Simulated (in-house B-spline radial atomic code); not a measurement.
# In⁺: RPA and G0W0 on different mean-field starts, part 1 of 2

Question: which mean-field start gives which removal energy for In⁺, before and after G0W0?

The numbers are computed with an in-house B-spline radial atomic code, version 1 (RPA, second order, AC-SOSEX and G0W0 (contour deformation) on a non-relativistic mean field, all electrons; no spin-orbit coupling, Breit or QED terms), except any that are marked as measured or tabulated.

**Measured values to compare with.**

From NIST Atomic Spectra Database, ionization energies: ionisation energy of In⁺ 18.8704 eV.

The results are compared with them further down.

### Step 1. The atom as given

```
element               : indium (Z = 49)
charge                : +1
electrons             : 48
configuration         : [Kr] 4d10 5s2
next ion, run as well : [Kr] 4d10 5s1
Hamiltonian           : non-relativistic, point nucleus
starts                : Hartree-Fock, LDA (VWN5), PBE, PBE0, r2SCAN, HSE06, B3LYP, SCAN, TPSS, BHandHLYP, CAM-B3LYP, LC-ωPBE, ωB97X, PBEsol, BLYP, r2SCAN0, exchange-only LDA
```

The outer shells:

In+
```
[Kr] core
4d [↑↓][↑↓][↑↓][↑↓][↑↓]
5s [↑↓]
```

### Step 2. Hartree-Fock start

Settings of the run:

```ini
Z = 49
electrons = 48.0
configuration = [Kr] 4d10 5s2
hamiltonian = nr
method = hf
lmax = 9
spin_polarised = False
box_radius = 23.78
intervals = 55
```

Command:

```sh
python run_gw.py task.json out
```

task.json lists these runs, among others, and the program works through them in turn.

From the run's result record (rounded, not every field):

```text
{
  "status": "converged",
  "energies [hartree]": {
    "mean_field": -5739.978392,
    "exx_total": -5739.978392,
    "exchange": -153.6619529,
    "rpa": -3.3958014,
    "rpa_summed": -3.3388118,
    "direct_second_order": -3.8067475,
    "second_order_exchange": 1.0559278,
    "sosex": 0.99026416
  },
  "rpa_by_multipole [hartree]": [-0.625875, -1.2638, -0.584498, -0.398236, -0.21331, -0.130197, -0.0645678, -0.0358074, -0.0150702, -0.00585182, -0.00135228, -0.000241893],
  "polarisability [bohr^3: independent particles, RPA]": [29.0569, 17.0741],
  "gap [hartree]": 0.4221001,
  "levels [hartree]": [
    {"name": "5s", "occ": 1, "e": -0.6070558, "sx": -0.4504418, "vxc": -0.4504418, "sc": -0.05628383, "z": 0.9586377, "qp": -0.6639364, "tail": -0.0005966914},
    {"name": "4d", "occ": 1, "e": -1.331909, "sx": -1.57519, "vxc": -1.57519, "sc": 0.0268569, "z": 0.8804661, "qp": -1.307595, "tail": -0.002543028},
    {"name": "5p", "occ": 0, "e": -0.1849558, "sx": -0.09755598, "vxc": -0.09755598, "sc": -0.02831344, "z": 0.9692169, "qp": -0.2136181, "tail": -0.000348958}
  ],
  "ion_energies [hartree]": {
    "mean_field": -5739.380465,
    "exx_total": -5739.380465,
    "exchange": -153.4887692,
    "rpa": -3.3370371,
    "rpa_summed": -3.2803742,
    "direct_second_order": -3.7167745,
    "second_order_exchange": 1.0373246,
    "sosex": 0.97729697
  }
}
```

Run time: 4.3 s. Hardware: 1 thread, shared host.

In the record, exx_total is the Hartree-Fock functional on the start's orbitals, rpa_summed the RPA energy up to lmax and rpa the same with the tail beyond it, gap the smallest same-spin excitation energy of the start. For a level, e is the start's value, sx and sc the exchange and correlation self-energies, vxc the start's own term, z the quasi-particle weight, and qp = e + sx − vxc + sc + tail. Deeper levels of weight under 0.85 meet poles of the self-energy and are not shown.

Highest level 5s: -16.52 eV in the start, -18.07 eV after G0W0, weight 0.96.

The largest part of the RPA energy comes from multipole 1 (38 % of the sum).

### Step 3. LDA (VWN5) start

Settings: those of step 2 with these lines changed.

```diff
@@ -4,3 +4,3 @@
 hamiltonian = nr
-method = hf
+method = lda,vwn
 lmax = 9
```

From the record:

```text
{
  "status": "converged",
  "energies [hartree]": {
    "mean_field": -5737.10146,
    "exx_total": -5739.921675,
    "exchange": -153.4543889,
    "rpa": -3.7247844,
    "rpa_summed": -3.6667414,
    "direct_second_order": -4.3426676,
    "second_order_exchange": 1.192785,
    "sosex": 1.0872999
  },
  "rpa_by_multipole [hartree]": [-0.699209, -1.4087, -0.635151, -0.431801, -0.227542, -0.137541, -0.0669907, -0.0367859, -0.0154279, -0.00597605, -0.00137022, -0.000243693],
  "polarisability [bohr^3: independent particles, RPA]": [51.2429, 21.4082],
  "gap [hartree]": 0.2154383,
  "levels [hartree]": [
    {"name": "5s", "occ": 1, "e": -0.5363019, "sx": -0.4902499, "vxc": -0.4200725, "sc": -0.06826842, "z": 0.9145767, "qp": -0.6754174, "tail": -0.0006696128},
    {"name": "5p", "occ": 0, "e": -0.3208637, "sx": -0.1482391, "vxc": -0.3059645, "sc": -0.05082958, "z": 0.9204471, "qp": -0.214483, "tail": -0.0005151641}
  ],
  "ion_energies [hartree]": {
    "mean_field": -5736.420243,
    "exx_total": -5739.327414,
    "exchange": -153.276797,
    "rpa": -3.6406965,
    "rpa_summed": -3.5830297,
    "direct_second_order": -4.1822348,
    "second_order_exchange": 1.1562822,
    "sosex": 1.0675017
  }
}
```

It took 4.5 s on 1 thread, shared host.

G0W0 moves 5s down by 3.79 eV, to -18.38 eV.

### Step 4. PBE start

Settings: those of step 3 with these lines changed.

```diff
@@ -4,3 +4,3 @@
 hamiltonian = nr
-method = lda,vwn
+method = pbe,pbe
 lmax = 9
```

From the record:

```text
{
  "status": "converged",
  "energies [hartree]": {
    "mean_field": -5741.889877,
    "exx_total": -5739.943168,
    "exchange": -153.542252,
    "rpa": -3.7174877,
    "rpa_summed": -3.6593684,
    "direct_second_order": -4.3292788,
    "second_order_exchange": 1.1902818,
    "sosex": 1.0857894
  },
  "rpa_by_multipole [hartree]": [-0.694361, -1.40641, -0.634725, -0.431613, -0.227599, -0.137716, -0.0670739, -0.0368308, -0.0154432, -0.00598133, -0.00137276, -0.000244296],
  "polarisability [bohr^3: independent particles, RPA]": [52.7666, 22.1655],
  "gap [hartree]": 0.2117428,
  "levels [hartree]": [
    {"name": "5s", "occ": 1, "e": -0.5229552, "sx": -0.4841523, "vxc": -0.4005756, "sc": -0.06588284, "z": 0.9093667, "qp": -0.6730683, "tail": -0.0006535021},
    {"name": "5p", "occ": 0, "e": -0.3112124, "sx": -0.1427738, "vxc": -0.2869513, "sc": -0.04935467, "z": 0.9210379, "qp": -0.2168868, "tail": -0.0004972005}
  ],
  "ion_energies [hartree]": {
    "mean_field": -5741.223761,
    "exx_total": -5739.348291,
    "exchange": -153.3667705,
    "rpa": -3.6340732,
    "rpa_summed": -3.57632,
    "direct_second_order": -4.1705925,
    "second_order_exchange": 1.1540913,
    "sosex": 1.0661392
  }
}
```

Wall time 4.3 s (1 thread, shared host).

G0W0 moves 5s down by 4.08 eV, to -18.32 eV.

### Step 5. PBE0 start

Settings: those of step 4 with these lines changed.

```diff
@@ -4,3 +4,3 @@
 hamiltonian = nr
-method = pbe,pbe
+method = pbe0
 lmax = 9
```

From the record:

```text
{
  "status": "converged",
  "energies [hartree]": {
    "mean_field": -5742.047691,
    "exx_total": -5739.959102,
    "exchange": -153.5849249,
    "rpa": -3.6267639,
    "rpa_summed": -3.5689061,
    "direct_second_order": -4.1704419,
    "second_order_exchange": 1.1483202,
    "sosex": 1.0580832
  },
  "rpa_by_multipole [hartree]": [-0.674882, -1.36519, -0.620894, -0.422463, -0.223789, -0.135745, -0.0664474, -0.0365828, -0.0153537, -0.00595126, -0.00136807, -0.000243839],
  "polarisability [bohr^3: independent particles, RPA]": [42.395, 20.0932],
  "gap [hartree]": 0.269582,
  "levels [hartree]": [
    {"name": "5s", "occ": 1, "e": -0.5517893, "sx": -0.4776259, "vxc": -0.4240658, "sc": -0.06491417, "z": 0.9304735, "qp": -0.6709121, "tail": -0.0006485277},
    {"name": "5p", "occ": 0, "e": -0.2822073, "sx": -0.1331638, "vxc": -0.2438818, "sc": -0.04335656, "z": 0.939485, "qp": -0.2153155, "tail": -0.0004696063}
  ],
  "ion_energies [hartree]": {
    "mean_field": -5741.392378,
    "exx_total": -5739.363074,
    "exchange": -153.4100242,
    "rpa": -3.5509794,
    "rpa_summed": -3.4934762,
    "direct_second_order": -4.036836,
    "second_order_exchange": 1.1189081,
    "sosex": 1.0405584
  }
}
```

Run time: 4.4 s. Hardware: 1 thread, shared host.

The 5s level moves from -15.01 to -18.26 eV (weight 0.93).

### Step 6. r2SCAN start

Settings: those of step 5 with these lines changed.

```diff
@@ -4,3 +4,3 @@
 hamiltonian = nr
-method = pbe0
+method = r2scan
 lmax = 9
```

From the record:

```text
{
  "status": "converged",
  "energies [hartree]": {
    "mean_field": -5742.409235,
    "exx_total": -5739.957175,
    "exchange": -153.5903479,
    "rpa": -3.66103,
    "rpa_summed": -3.6038615,
    "direct_second_order": -4.2429011,
    "second_order_exchange": 1.1669289,
    "sosex": 1.0681733
  },
  "rpa_by_multipole [hartree]": [-0.682084, -1.38729, -0.62525, -0.424791, -0.223978, -0.135566, -0.066003, -0.0362343, -0.0151947, -0.00587979, -0.00135122, -0.000240073],
  "polarisability [bohr^3: independent particles, RPA]": [48.9146, 20.8322],
  "gap [hartree]": 0.2286835,
  "levels [hartree]": [
    {"name": "5s", "occ": 1, "e": -0.5295305, "sx": -0.4817538, "vxc": -0.4055283, "sc": -0.06723563, "z": 0.9277976, "qp": -0.6736221, "tail": -0.000630628},
    {"name": "5p", "occ": 0, "e": -0.300847, "sx": -0.152325, "vxc": -0.294465, "sc": -0.04830735, "z": 0.9313448, "qp": -0.2075203, "tail": -0.0005060321}
  ],
  "ion_energies [hartree]": {
    "mean_field": -5741.753984,
    "exx_total": -5739.362689,
    "exchange": -153.4222577,
    "rpa": -3.580029,
    "rpa_summed": -3.5231809,
    "direct_second_order": -4.0913385,
    "second_order_exchange": 1.1327379,
    "sosex": 1.0493374
  }
}
```

It took 4.3 s on 1 thread, shared host.

The 5s level moves from -14.41 to -18.33 eV (weight 0.93).

### Step 7. HSE06 start

Settings: those of step 6 with these lines changed.

```diff
@@ -4,3 +4,3 @@
 hamiltonian = nr
-method = r2scan
+method = hse06
 lmax = 9
```

From the record:

```text
{
  "status": "converged",
  "energies [hartree]": {
    "mean_field": -5741.951368,
    "exx_total": -5739.959837,
    "exchange": -153.5796964,
    "rpa": -3.6370723,
    "rpa_summed": -3.5791937,
    "direct_second_order": -4.1926448,
    "second_order_exchange": 1.1554831,
    "sosex": 1.0619716
  },
  "rpa_by_multipole [hartree]": [-0.675963, -1.37154, -0.622222, -0.423384, -0.224123, -0.135927, -0.0664998, -0.0366032, -0.0153614, -0.00595408, -0.00136839, -0.000243855],
  "polarisability [bohr^3: independent particles, RPA]": [46.5442, 21.0339],
  "gap [hartree]": 0.2424223,
  "levels [hartree]": [
    {"name": "5s", "occ": 1, "e": -0.5402313, "sx": -0.4783469, "vxc": -0.4129694, "sc": -0.06531366, "z": 0.9230497, "qp": -0.6715693, "tail": -0.0006469466},
    {"name": "5p", "occ": 0, "e": -0.297809, "sx": -0.1350839, "vxc": -0.2625038, "sc": -0.04534918, "z": 0.9324543, "qp": -0.216213, "tail": -0.0004748141}
  ],
  "ion_energies [hartree]": {
    "mean_field": -5741.294277,
    "exx_total": -5739.364166,
    "exchange": -153.4052684,
    "rpa": -3.5585604,
    "rpa_summed": -3.5010367,
    "direct_second_order": -4.050821,
    "second_order_exchange": 1.1235805,
    "sosex": 1.0436114
  }
}
```

Wall time 4.8 s (1 thread, shared host).

G0W0 moves 5s down by 3.57 eV, to -18.27 eV.

### Step 8. B3LYP start

Settings: those of step 7 with these lines changed.

```diff
@@ -4,3 +4,3 @@
 hamiltonian = nr
-method = hse06
+method = b3lyp
 lmax = 9
```

From the record:

```text
{
  "status": "converged",
  "energies [hartree]": {
    "mean_field": -5742.457885,
    "exx_total": -5739.951657,
    "exchange": -153.5639184,
    "rpa": -3.6465542,
    "rpa_summed": -3.5886955,
    "direct_second_order": -4.2044991,
    "second_order_exchange": 1.1568745,
    "sosex": 1.0638312
  },
  "rpa_by_multipole [hartree]": [-0.680644, -1.37364, -0.623696, -0.4242, -0.224464, -0.136013, -0.0665149, -0.0366013, -0.0153605, -0.00595261, -0.00136765, -0.000243577],
  "polarisability [bohr^3: independent particles, RPA]": [44.2014, 20.4983],
  "gap [hartree]": 0.2580057,
  "levels [hartree]": [
    {"name": "5s", "occ": 1, "e": -0.552794, "sx": -0.4793173, "vxc": -0.4253949, "sc": -0.06558653, "z": 0.927413, "qp": -0.6729553, "tail": -0.0006523708},
    {"name": "5p", "occ": 0, "e": -0.2947884, "sx": -0.1354242, "vxc": -0.2588974, "sc": -0.04484042, "z": 0.9356027, "qp": -0.2166322, "tail": -0.0004766386}
  ],
  "ion_energies [hartree]": {
    "mean_field": -5741.788762,
    "exx_total": -5739.355383,
    "exchange": -153.3851777,
    "rpa": -3.5695924,
    "rpa_summed": -3.5121031,
    "direct_second_order": -4.0669656,
    "second_order_exchange": 1.1263966,
    "sosex": 1.0459498
  }
}
```

Run time: 4.3 s. Hardware: 1 thread, shared host.

The 5s level moves from -15.04 to -18.31 eV (weight 0.93).

### Step 9. SCAN start

Settings: those of step 8 with these lines changed.

```diff
@@ -4,3 +4,3 @@
 hamiltonian = nr
-method = b3lyp
+method = scan,scan
 lmax = 9
```

From the record:

```text
{
  "status": "converged",
  "energies [hartree]": {
    "mean_field": -5742.813083,
    "exx_total": -5739.953279,
    "exchange": -153.5911879,
    "rpa": -3.6609113,
    "rpa_summed": -3.6038439,
    "direct_second_order": -4.2446737,
    "second_order_exchange": 1.1670147,
    "sosex": 1.0678861
  },
  "rpa_by_multipole [hartree]": [-0.682557, -1.38792, -0.624864, -0.424633, -0.223817, -0.135347, -0.0658964, -0.0361752, -0.0151736, -0.0058718, -0.00134819, -0.000239348],
  "polarisability [bohr^3: independent particles, RPA]": [47.6914, 20.2824],
  "gap [hartree]": 0.2321995,
  "levels [hartree]": [
    {"name": "5s", "occ": 1, "e": -0.5345072, "sx": -0.486666, "vxc": -0.4161606, "sc": -0.06832503, "z": 0.9289785, "qp": -0.6739811, "tail": -0.0006433923},
    {"name": "5p", "occ": 0, "e": -0.3023077, "sx": -0.1559506, "vxc": -0.3035112, "sc": -0.04895536, "z": 0.9317805, "qp": -0.2042226, "tail": -0.000520113}
  ],
  "ion_energies [hartree]": {
    "mean_field": -5742.154714,
    "exx_total": -5739.359809,
    "exchange": -153.4241493,
    "rpa": -3.5789755,
    "rpa_summed": -3.5222313,
    "direct_second_order": -4.0910273,
    "second_order_exchange": 1.132462,
    "sosex": 1.0488668
  }
}
```

Wall time 4.5 s (1 thread, shared host).

Highest level 5s: -14.54 eV in the start, -18.34 eV after G0W0, weight 0.93.

### Step 10. TPSS start

Settings: those of step 9 with these lines changed.

```diff
@@ -4,3 +4,3 @@
 hamiltonian = nr
-method = scan,scan
+method = tpss,tpss
 lmax = 9
```

From the record:

```text
{
  "status": "converged",
  "energies [hartree]": {
    "mean_field": -5742.120041,
    "exx_total": -5739.951228,
    "exchange": -153.5455827,
    "rpa": -3.7014519,
    "rpa_summed": -3.6436235,
    "direct_second_order": -4.3050301,
    "second_order_exchange": 1.1840632,
    "sosex": 1.081016
  },
  "rpa_by_multipole [hartree]": [-0.690224, -1.40142, -0.632157, -0.42979, -0.22661, -0.137088, -0.066756, -0.036652, -0.0153704, -0.00595164, -0.00136591, -0.000242847],
  "polarisability [bohr^3: independent particles, RPA]": [52.1228, 22.0187],
  "gap [hartree]": 0.2139574,
  "levels [hartree]": [
    {"name": "5s", "occ": 1, "e": -0.5187201, "sx": -0.4843041, "vxc": -0.3964952, "sc": -0.0652783, "z": 0.9093167, "qp": -0.6724555, "tail": -0.0006482469},
    {"name": "5p", "occ": 0, "e": -0.3047627, "sx": -0.1424199, "vxc": -0.2800206, "sc": -0.0483991, "z": 0.9232051, "qp": -0.2160542, "tail": -0.0004931113}
  ],
  "ion_energies [hartree]": {
    "mean_field": -5741.464397,
    "exx_total": -5739.356891,
    "exchange": -153.374109,
    "rpa": -3.6183549,
    "rpa_summed": -3.5608743,
    "direct_second_order": -4.1474555,
    "second_order_exchange": 1.1481771,
    "sosex": 1.061488
  }
}
```

It took 4.3 s on 1 thread, shared host.

G0W0 moves 5s down by 4.18 eV, to -18.30 eV.

### Step 11. BHandHLYP start

Settings: those of step 10 with these lines changed.

```diff
@@ -4,3 +4,3 @@
 hamiltonian = nr
-method = tpss,tpss
+method = bhandhlyp
 lmax = 9
```

From the record:

```text
{
  "status": "converged",
  "energies [hartree]": {
    "mean_field": -5742.438593,
    "exx_total": -5739.968062,
    "exchange": -153.6124064,
    "rpa": -3.5453294,
    "rpa_summed": -3.487786,
    "direct_second_order": -4.0369859,
    "second_order_exchange": 1.1137873,
    "sosex": 1.0336425
  },
  "rpa_by_multipole [hartree]": [-0.658484, -1.32864, -0.608069, -0.413874, -0.2201, -0.133755, -0.0657792, -0.0363065, -0.0152535, -0.00591608, -0.00136207, -0.000243015],
  "polarisability [bohr^3: independent particles, RPA]": [36.164, 18.733],
  "gap [hartree]": 0.3239941,
  "levels [hartree]": [
    {"name": "5s", "occ": 1, "e": -0.5811201, "sx": -0.4699292, "vxc": -0.4449693, "sc": -0.06277788, "z": 0.9432554, "qp": -0.6694946, "tail": -0.0006367111},
    {"name": "4d", "occ": 1, "e": -1.178338, "sx": -1.571759, "vxc": -1.425723, "sc": 0.0424099, "z": 0.8746835, "qp": -1.284516, "tail": -0.002551885},
    {"name": "5p", "occ": 0, "e": -0.257126, "sx": -0.1224567, "vxc": -0.2024411, "sc": -0.03820139, "z": 0.9518636, "qp": -0.215778, "tail": -0.0004348976}
  ],
  "ion_energies [hartree]": {
    "mean_field": -5741.786008,
    "exx_total": -5739.370637,
    "exchange": -153.433634,
    "rpa": -3.476276,
    "rpa_summed": -3.419091,
    "direct_second_order": -3.922098,
    "second_order_exchange": 1.0890961,
    "sosex": 1.0178953
  }
}
```

It took 4.3 s on 1 thread, shared host.

G0W0 moves 5s down by 2.40 eV, to -18.22 eV.

### Step 12. CAM-B3LYP start

Settings: those of step 11 with these lines changed.

```diff
@@ -4,3 +4,3 @@
 hamiltonian = nr
-method = bhandhlyp
+method = camb3lyp
 lmax = 9
```

From the record:

```text
{
  "status": "converged",
  "energies [hartree]": {
    "mean_field": -5742.647807,
    "exx_total": -5739.951777,
    "exchange": -153.5680753,
    "rpa": -3.6027124,
    "rpa_summed": -3.5449694,
    "direct_second_order": -4.1191788,
    "second_order_exchange": 1.1322642,
    "sosex": 1.0489159
  },
  "rpa_by_multipole [hartree]": [-0.674118, -1.34929, -0.617685, -0.420142, -0.222967, -0.135133, -0.066257, -0.0364989, -0.015325, -0.00593978, -0.00136533, -0.000243144],
  "polarisability [bohr^3: independent particles, RPA]": [33.4136, 17.5854],
  "gap [hartree]": 0.3515657,
  "levels [hartree]": [
    {"name": "5s", "occ": 1, "e": -0.6031698, "sx": -0.478763, "vxc": -0.4750515, "sc": -0.06422288, "z": 0.9467082, "qp": -0.6717633, "tail": -0.0006590428},
    {"name": "5p", "occ": 0, "e": -0.2516042, "sx": -0.1270545, "vxc": -0.2030728, "sc": -0.03823891, "z": 0.9547702, "qp": -0.2142757, "tail": -0.0004509801}
  ],
  "ion_energies [hartree]": {
    "mean_field": -5741.982229,
    "exx_total": -5739.355119,
    "exchange": -153.3875733,
    "rpa": -3.5333483,
    "rpa_summed": -3.4759731,
    "direct_second_order": -4.0035089,
    "second_order_exchange": 1.1079908,
    "sosex": 1.0332737
  }
}
```

It took 4.8 s on 1 thread, shared host.

G0W0 moves 5s down by 1.87 eV, to -18.28 eV.

### Step 13. LC-ωPBE start

Settings: those of step 12 with these lines changed.

```diff
@@ -4,3 +4,3 @@
 hamiltonian = nr
-method = camb3lyp
+method = lc_wpbe
 lmax = 9
```

From the record:

```text
{
  "status": "converged",
  "energies [hartree]": {
    "mean_field": -5741.800818,
    "exx_total": -5739.94895,
    "exchange": -153.555805,
    "rpa": -3.5958482,
    "rpa_summed": -3.5380066,
    "direct_second_order": -4.0952478,
    "second_order_exchange": 1.1247871,
    "sosex": 1.0455671
  },
  "rpa_by_multipole [hartree]": [-0.673931, -1.34156, -0.617721, -0.420237, -0.223353, -0.13533, -0.0663913, -0.0365689, -0.0153522, -0.00595006, -0.00136741, -0.000243466],
  "polarisability [bohr^3: independent particles, RPA]": [27.5184, 15.5059],
  "gap [hartree]": 0.4310799,
  "levels [hartree]": [
    {"name": "5s", "occ": 1, "e": -0.6387623, "sx": -0.4826694, "vxc": -0.5159508, "sc": -0.06287613, "z": 0.9564299, "qp": -0.6690249, "tail": -0.000667925},
    {"name": "4d", "occ": 1, "e": -1.186945, "sx": -1.572412, "vxc": -1.437193, "sc": 0.03728631, "z": 0.8916508, "qp": -1.28749, "tail": -0.00261243},
    {"name": "5p", "occ": 0, "e": -0.2076824, "sx": -0.1210806, "vxc": -0.1521032, "sc": -0.03358693, "z": 0.9654644, "qp": -0.2106753, "tail": -0.0004285498}
  ],
  "ion_energies [hartree]": {
    "mean_field": -5741.154752,
    "exx_total": -5739.353396,
    "exchange": -153.3793423,
    "rpa": -3.5304934,
    "rpa_summed": -3.4730013,
    "direct_second_order": -3.9900561,
    "second_order_exchange": 1.1036344,
    "sosex": 1.0312566
  }
}
```

Run time: 4.8 s. Hardware: 1 thread, shared host.

G0W0 moves 5s down by 0.823 eV, to -18.21 eV.

### Step 14. ωB97X start

Settings: those of step 13 with these lines changed.

```diff
@@ -4,3 +4,3 @@
 hamiltonian = nr
-method = lc_wpbe
+method = wb97x
 lmax = 9
```

From the record:

```text
{
  "status": "converged",
  "energies [hartree]": {
    "mean_field": -5742.509242,
    "exx_total": -5739.955456,
    "exchange": -153.5849289,
    "rpa": -3.5803383,
    "rpa_summed": -3.5225936,
    "direct_second_order": -4.076178,
    "second_order_exchange": 1.1205653,
    "sosex": 1.0416225
  },
  "rpa_by_multipole [hartree]": [-0.669475, -1.33694, -0.614956, -0.418353, -0.222438, -0.134867, -0.0662066, -0.0364877, -0.0153224, -0.00593889, -0.00136584, -0.000243214],
  "polarisability [bohr^3: independent particles, RPA]": [28.3749, 15.7712],
  "gap [hartree]": 0.4205685,
  "levels [hartree]": [
    {"name": "5s", "occ": 1, "e": -0.6369074, "sx": -0.4772028, "vxc": -0.5078847, "sc": -0.06333301, "z": 0.9558322, "qp": -0.6702168, "tail": -0.0006583435},
    {"name": "4d", "occ": 1, "e": -1.182353, "sx": -1.571487, "vxc": -1.430763, "sc": 0.03796592, "z": 0.8822186, "qp": -1.287691, "tail": -0.002579676},
    {"name": "5p", "occ": 0, "e": -0.2163388, "sx": -0.1260944, "vxc": -0.1671188, "sc": -0.03562346, "z": 0.9628901, "qp": -0.2113873, "tail": -0.0004494382}
  ],
  "ion_energies [hartree]": {
    "mean_field": -5741.846894,
    "exx_total": -5739.35842,
    "exchange": -153.4093761,
    "rpa": -3.5155345,
    "rpa_summed": -3.4581323,
    "direct_second_order": -3.9714954,
    "second_order_exchange": 1.0991628,
    "sosex": 1.0272389
  }
}
```

Wall time 4.8 s (1 thread, shared host).

Highest level 5s: -17.33 eV in the start, -18.24 eV after G0W0, weight 0.96.

(Continued in part 2 of 2.)
